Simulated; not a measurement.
# CH5FGeOSi: single points with varied inputs

How do the results and run time of CH5FGeOSi respond when the settings are drawn wide?

Computed with an electronic-structure code, Gaussian basis. Level: the settings change from run to run.

### Step 1. The relaxed structure

The geometry comes from an earlier relaxation with PBE0-D4 in a triple-zeta def2 set; it is a stationary point, not always the lowest conformer.

SMILES `F[C]1([GeH3])O[SiH2]1`, 10 atoms, charge 0, spin multiplicity 1.

Atoms are counted from 1 here; the program's logs count them from 0.

Bond lengths: F1–C2 1.374 Å, C2–Ge3 1.971 Å, C2–O4 1.427 Å, C2–Si5 1.828 Å, Ge3–H6 1.536 Å, Ge3–H7 1.534 Å, Ge3–H8 1.535 Å, O4–Si5 1.679 Å, Si5–H9 1.478 Å, Si5–H10 1.476 Å. Angles: F1–C2–Ge3 111.1°, F1–C2–O4 111.0°, F1–C2–Si5 117.7°, Ge3–C2–O4 115.2°, Ge3–C2–Si5 128.7°, O4–C2–Si5 60.6°, C2–Ge3–H6 107.2°, C2–Ge3–H7 108.7°, C2–Ge3–H8 109.5°, H6–Ge3–H7 110.1°, H6–Ge3–H8 110.5°, H7–Ge3–H8 110.7°, C2–O4–Si5 71.6°, C2–Si5–O4 47.8°, C2–Si5–H9 123.4°, C2–Si5–H10 120.5°, O4–Si5–H9 115.9°, O4–Si5–H10 116.0° and more.

### Step 2. revPBE/def2-TZVP

Set apart from the defaults: charge +1, multiplicity 2, D4 dispersion.

File in.yaml:

```yaml
crystal:
  periodic: [false, false, false]
  atoms:
    - {symbol: F, position_ang: [0.011495, -0.691384, -1.835174]}
    - {symbol: C, position_ang: [-0.090981, -0.103395, -0.597957]}
    - {symbol: Ge, position_ang: [0.211091, -1.417631, 0.839307]}
    - {symbol: O, position_ang: [-1.298543, 0.649486, -0.488957]}
    - {symbol: Si, position_ang: [-0.005993, 1.720717, -0.514768]}
    - {symbol: H, position_ang: [0.191732, -0.649381, 2.168846]}
    - {symbol: H, position_ang: [1.582285, -2.072935, 0.628141]}
    - {symbol: H, position_ang: [-0.903325, -2.473052, 0.811960]}
    - {symbol: H, position_ang: [0.238968, 2.466575, 0.737668]}
    - {symbol: H, position_ang: [0.146471, 2.519799, -1.746169]}
basis:
  gaussian: {orbitals: def2-TZVP}
total_charge: 1
magnetization: {spin_polarized: true, initial_magnetization: 1}
hamiltonian: {xc: {name: revPBE}, dispersion: d4}
```

Started as:

```sh
> dft run in.yaml --threads 4 --pin off --events-out ev --progress --plain --max-ram 10444MiB
```

The program printed:

```text
Functional definition: revPBE
  name "revPBE"
  cite "Zhang & Yang, Phys. Rev. Lett. 80, 890 (1998) doi:10.1103/PhysRevLett.80.890"
  cite "Perdew, Burke & Ernzerhof, Phys. Rev. Lett. 77, 3865 (1996) doi:10.1103/PhysRevLett.77.3865"
  parameter kappa = 1.245
  parameter beta = 0.06672455060314922
  exchange = pbe_x(kappa = kappa, mu = beta*pi^2/3)
  correlation = pbe_c(beta = beta)
1317 factors; their error is unknown
mean field evaluation 1: about -70241.3269 eV, gradient 7.0e1 eV
mean field evaluation 2: about -69837.7863 eV, gradient 2.4e2 eV
mean field evaluation 4: about -70255.5929 eV, gradient 4.2e1 eV
mean field evaluation 8: about -70262.9934 eV, gradient 1.3e0 eV
mean field evaluation 16: about -70262.9741 eV, gradient 3.8e-3 eV
mean field evaluation 32: about -70262.6584 eV, gradient 8.5e0 eV
mean field -70262.97405886 eV, -2582.1166707087 hartree, gradient 1.3e-5 eV, S^2 0.752304; 3 other end points of the search recorded, 0 dependent functions left out
reference -70262.97411448 eV, -2582.1166727527 hartree; 37, 36 occupied and 171, 172 virtual orbitals, 1317 factors
Total energy: -70263.55436003 eV, -2582.1379963833 hartree
```

It took 6 s on 4 threads of Arm Neoverse V1, shared host.

⟨S²⟩ 0.752.

### Step 3. B2GP-PLYP/def2-mTZVP

Edit in.yaml of step 2 so:

```diff
@@ -14,5 +14,4 @@
 basis:
-  gaussian: {orbitals: def2-TZVP}
-total_charge: 1
-magnetization: {spin_polarized: true, initial_magnetization: 1}
-hamiltonian: {xc: {name: revPBE}, dispersion: d4}
+  gaussian: {orbitals: def2-mTZVP}
+hamiltonian: {xc: {name: B2GP-PLYP}}
+output: {forces: true}
```

Launched as before.

The program printed (excerpt; [...] marks lines left out):

```text
Functional definition: B2GP-PLYP
  name "B2GP-PLYP"
  cite "Karton, Tarnopolsky, Lamère, Schatz & Martin, J. Phys. Chem. A 112, 12868 (2008) doi:10.1021/jp801805p"
  cite "Becke, Phys. Rev. A 38, 3098 (1988) doi:10.1103/PhysRevA.38.3098"
  cite "Lee, Yang & Parr, Phys. Rev. B 37, 785 (1988) doi:10.1103/PhysRevB.37.785"
[...]
1238 factors; integrals over basis functions are off by at most 1.1e-3 eV
[...]
mean field -70244.58861294 eV, -2581.4410180331 hartree, gradient 5.4e-6 eV, S^2 0.000000; 0 other end points of the search recorded, 0 dependent functions left out
17 core orbitals not correlated: weight in the atoms' cores, before any rotation towards them, 1.000 or more for the frozen orbitals, at most 0.000 for the correlated occupied ones
reference -70244.58874754 eV, -2581.4410229796 hartree; 20, 20 occupied and 98, 98 virtual orbitals, 1238 factors
[...]
Atom 0 at     0.011495    -0.691384    -1.835174 Å, force     0.040587    -0.243625    -0.514969 eV/Å
Atom 1 at    -0.090981    -0.103395    -0.597957 Å, force     0.329562    -0.053188     0.448190 eV/Å
Atom 2 at     0.211091    -1.417631     0.839307 Å, force    -0.024406    -0.087702     0.073305 eV/Å
Atom 3 at    -1.298543     0.649486    -0.488957 Å, force    -0.555405    -0.017901     0.073698 eV/Å
Atom 4 at    -0.005993     1.720717    -0.514768 Å, force     0.207212     0.506254    -0.041301 eV/Å
Atom 5 at     0.191732    -0.649381     2.168846 Å, force     0.002756    -0.032921    -0.055186 eV/Å
Atom 6 at     1.582285    -2.072935     0.628141 Å, force    -0.052965     0.023938     0.013094 eV/Å
Atom 7 at    -0.903325    -2.473052     0.811960 Å, force     0.049117     0.048684    -0.001661 eV/Å
Atom 8 at     0.238968     2.466575     0.737668 Å, force    -0.002689    -0.069318    -0.141358 eV/Å
Atom 9 at     0.146471     2.519799    -1.746169 Å, force     0.006231    -0.074222     0.146189 eV/Å
Dipole moment:     0.314363     0.344296     0.276378 e Å
```

It took 7.5 s on 4 threads of Arm Neoverse V1, shared host.

Largest force 0.571 eV/Å, dipole 2.60 D.

### Step 4. wB97X-V/aug-cc-pVTZ

This run has atoms shaken by 0.15 Å.

File in.yaml:

```yaml
crystal:
  periodic: [false, false, false]
  atoms:
    - {symbol: F, position_ang: [0.139486, -0.361226, -1.860016]}
    - {symbol: C, position_ang: [-0.296761, -0.283040, -0.711751]}
    - {symbol: Ge, position_ang: [0.184955, -1.542278, 1.042487]}
    - {symbol: O, position_ang: [-1.235124, 0.796187, -0.460150]}
    - {symbol: Si, position_ang: [0.025117, 1.549496, -0.298375]}
    - {symbol: H, position_ang: [0.086789, -0.686777, 2.346618]}
    - {symbol: H, position_ang: [1.722028, -2.158331, 0.672612]}
    - {symbol: H, position_ang: [-0.687058, -2.299553, 0.788890]}
    - {symbol: H, position_ang: [0.188470, 2.528279, 0.720547]}
    - {symbol: H, position_ang: [0.428683, 2.652876, -1.873285]}
basis:
  gaussian: {orbitals: aug-cc-pVTZ}
hamiltonian: {xc: {name: wB97X-V}}
output: {forces: true}
```

Same command.

The program printed (excerpt; [...] marks lines left out):

```text
Functional definition: wB97X-V
  name "wB97X-V"
  cite "Mardirossian & Head-Gordon, Phys. Chem. Chem. Phys. 16, 9904 (2014) doi:10.1039/C3CP54374A"
  cite "Becke, J. Chem. Phys. 107, 8554 (1997) doi:10.1063/1.475007"
  cite "Vydrov & Van Voorhis, J. Chem. Phys. 133, 244103 (2010) doi:10.1063/1.3521275"
[...]
      + integral(e_c_pw_opposite_spin*poly(b97_u_opposite, cos0, cos1)) + vv10(b, c)
1760 factors; their error is unknown
566 factors; integrals over basis functions are off by at most 2.8e-5 eV
[...]
mean field -70266.16978158 eV, -2582.2341113526 hartree, gradient 7.8e-5 eV, S^2 0.000000; 0 other end points of the search recorded, 0 dependent functions left out
[...]
reference -70266.16977771 eV, -2582.2341112103 hartree; 37, 37 occupied and 325, 325 virtual orbitals, 1760 factors
Total energy: -70266.16977771 eV, -2582.2341112103 hartree
Atom 0 at     0.139486    -0.361226    -1.860016 Å, force     1.036029    -2.066786    -7.013215 eV/Å
Atom 1 at    -0.296761    -0.283040    -0.711751 Å, force     1.332760     1.869222     9.350113 eV/Å
Atom 2 at     0.184955    -1.542278     1.042487 Å, force    10.654305     9.114686    -0.153617 eV/Å
Atom 3 at    -1.235124     0.796187    -0.460150 Å, force    -9.284634    -4.837104    -1.718242 eV/Å
Atom 4 at     0.025117     1.549496    -0.298375 Å, force     8.562982     6.083738    -2.234085 eV/Å
Atom 5 at     0.086789    -0.686777     2.346618 Å, force     0.139217    -0.298311    -0.696276 eV/Å
Atom 6 at     1.722028    -2.158331     0.672612 Å, force    -1.915355     0.885977     0.663625 eV/Å
Atom 7 at    -0.687058    -2.299553     0.788890 Å, force    -9.965351    -9.347937    -2.011754 eV/Å
Atom 8 at     0.188470     2.528279     0.720547 Å, force    -0.042617     0.516528     1.332513 eV/Å
Atom 9 at     0.428683     2.652876    -1.873285 Å, force    -0.517337    -1.920014     2.480937 eV/Å
Dipole moment:     0.097271    -0.531326     0.655081 e Å
```

It took 28 s on 4 threads of Arm Neoverse V1, shared host; peak memory 2.2 GiB.

Largest force 14.022 eV/Å, dipole 4.08 D.

### Step 5. HSE06/def2-SVP

This run has atoms shaken by 0.08 Å, a point charge of 0.50 e beside it, D4 dispersion, the search for lower states set to full.

File in.yaml:

```yaml
crystal:
  periodic: [false, false, false]
  atoms:
    - {symbol: F, position_ang: [0.057063, -0.888720, -1.948022]}
    - {symbol: C, position_ang: [-0.099697, -0.097276, -0.634879]}
    - {symbol: Ge, position_ang: [0.205896, -1.437182, 0.816035]}
    - {symbol: O, position_ang: [-1.377915, 0.600346, -0.470138]}
    - {symbol: Si, position_ang: [0.083440, 1.568686, -0.451895]}
    - {symbol: H, position_ang: [0.150006, -0.599325, 2.258294]}
    - {symbol: H, position_ang: [1.587115, -1.973541, 0.604834]}
    - {symbol: H, position_ang: [-0.837460, -2.479907, 0.937971]}
    - {symbol: H, position_ang: [0.326604, 2.578503, 0.780084]}
    - {symbol: H, position_ang: [0.040862, 2.634461, -1.673360]}
basis:
  gaussian: {orbitals: def2-SVP, point_charges: [{charge: 0.50, position_ang: [6.481, 0.789, 0.400]}]}
hamiltonian: {xc: {name: HSE06}, dispersion: d4}
scf: {lower_state_search: full}
output: {forces: true}
```

The command is unchanged.

The program printed (excerpt; [...] marks lines left out):

```text
Functional definition: HSE06
  name "HSE06"
  cite "Heyd, Scuseria & Ernzerhof, J. Chem. Phys. 118, 8207 (2003) doi:10.1063/1.1564060"
  cite "Krukau, Vydrov, Izmaylov & Scuseria, J. Chem. Phys. 125, 224106 (2006) doi:10.1063/1.2404663"
  cite "Heyd & Scuseria, J. Chem. Phys. 120, 7274 (2004) doi:10.1063/1.1668634"
  cite "Ernzerhof & Perdew, J. Chem. Phys. 109, 3313 (1998) doi:10.1063/1.476928"
  cite "Perdew, Burke & Ernzerhof, Phys. Rev. Lett. 77, 3865 (1996) doi:10.1103/PhysRevLett.77.3865"
  parent pbe
[...]
  # The whole range is PBE's own exchange, as in plane waves. The composition of these papers is wPBEh.
[...]
1139 factors; integrals over basis functions are off by at most 1.2e-3 eV
100 factors; integrals over basis functions are off by at most 4.2e-7 eV
[...]
Atom 0 at     0.057063    -0.888720    -1.948022 Å, force    -0.381106     2.271151     2.857479 eV/Å
Atom 1 at    -0.099697    -0.097276    -0.634879 Å, force    -1.889193    -6.314367    -1.670609 eV/Å
Atom 2 at     0.205896    -1.437182     0.816035 Å, force    -0.001027     1.944607     1.245312 eV/Å
Atom 3 at    -1.377915     0.600346    -0.470138 Å, force     2.978209    -0.392330    -0.379721 eV/Å
Atom 4 at     0.083440     1.568686    -0.451895 Å, force    -1.184815     7.394416    -0.575302 eV/Å
Atom 5 at     0.150006    -0.599325     2.258294 Å, force     0.170492    -0.684412    -1.459166 eV/Å
Atom 6 at     1.587115    -1.973541     0.604834 Å, force     0.698728    -0.361025    -0.039692 eV/Å
Atom 7 at    -0.837460    -2.479907     0.937971 Å, force    -0.717826    -0.700279    -0.206273 eV/Å
Atom 8 at     0.326604     2.578503     0.780084 Å, force    -0.002139    -1.647043    -0.877768 eV/Å
Atom 9 at     0.040862     2.634461    -1.673360 Å, force     0.310106    -1.502977     1.107791 eV/Å
Dipole moment:     0.313867     0.200041     0.345455 e Å
```

Run time: 2.3 s. Hardware: 4 threads of Arm Neoverse V1, shared host.

Largest force 7.511 eV/Å, dipole 2.44 D.

### Step 6. B97/pcseg-2

Options: charge +1, multiplicity 2, restricted open-shell orbitals.

File in.yaml:

```yaml
crystal:
  periodic: [false, false, false]
  atoms:
    - {symbol: F, position_ang: [0.011495, -0.691384, -1.835174]}
    - {symbol: C, position_ang: [-0.090981, -0.103395, -0.597957]}
    - {symbol: Ge, position_ang: [0.211091, -1.417631, 0.839307]}
    - {symbol: O, position_ang: [-1.298543, 0.649486, -0.488957]}
    - {symbol: Si, position_ang: [-0.005993, 1.720717, -0.514768]}
    - {symbol: H, position_ang: [0.191732, -0.649381, 2.168846]}
    - {symbol: H, position_ang: [1.582285, -2.072935, 0.628141]}
    - {symbol: H, position_ang: [-0.903325, -2.473052, 0.811960]}
    - {symbol: H, position_ang: [0.238968, 2.466575, 0.737668]}
    - {symbol: H, position_ang: [0.146471, 2.519799, -1.746169]}
basis:
  gaussian: {orbitals: pcseg-2}
total_charge: 1
magnetization: {spin_polarized: false, initial_magnetization: 1}
hamiltonian: {xc: {name: B97}}
output: {forces: true}
```

The command is unchanged.

The program printed (excerpt; [...] marks lines left out):

```text
Functional definition: B97
  name "B97"
  cite "Becke, J. Chem. Phys. 107, 8554 (1997) doi:10.1063/1.475007"
[...]
      + integral(e_c_pw_opposite_spin*poly(b97_u_opposite, cos0, cos1, cos2))
1392 factors; their error is unknown
[...]
mean field -70266.06569159 eV, -2582.2302861161 hartree, gradient 4.3e-5 eV, S^2 0.750000; 4 other end points of the search recorded, 0 dependent functions left out
[...]
reference -70266.06572902 eV, -2582.2302874915 hartree; 37, 36 occupied and 200, 201 virtual orbitals, 1392 factors
Total energy: -70266.06572902 eV, -2582.2302874915 hartree
Atom 0 at     0.011495    -0.691384    -1.835174 Å, force    -0.002479     0.762069     1.551637 eV/Å
Atom 1 at    -0.090981    -0.103395    -0.597957 Å, force    -2.780481    -1.941425    -2.608739 eV/Å
Atom 2 at     0.211091    -1.417631     0.839307 Å, force     1.094410    -1.386865     2.078542 eV/Å
Atom 3 at    -1.298543     0.649486    -0.488957 Å, force     1.959859    -1.017125    -0.536260 eV/Å
Atom 4 at    -0.005993     1.720717    -0.514768 Å, force    -0.282194     3.660590     0.414459 eV/Å
Atom 5 at     0.191732    -0.649381     2.168846 Å, force    -0.062361     0.176976    -0.241782 eV/Å
Atom 6 at     1.582285    -2.072935     0.628141 Å, force    -0.088881     0.227955    -0.225414 eV/Å
Atom 7 at    -0.903325    -2.473052     0.811960 Å, force    -0.201489     0.307617    -0.425293 eV/Å
Atom 8 at     0.238968     2.466575     0.737668 Å, force     0.235395    -0.440399    -0.001915 eV/Å
Atom 9 at     0.146471     2.519799    -1.746169 Å, force     0.128222    -0.349395    -0.005234 eV/Å
Dipole moment:     0.255284     0.834615     0.051672 e Å
```

Run time: 27 s. Hardware: 4 threads of Arm Neoverse V1, shared host; peak memory 1.2 GiB.

Largest force 4.279 eV/Å.

(Part 1 of 2 ends here.)
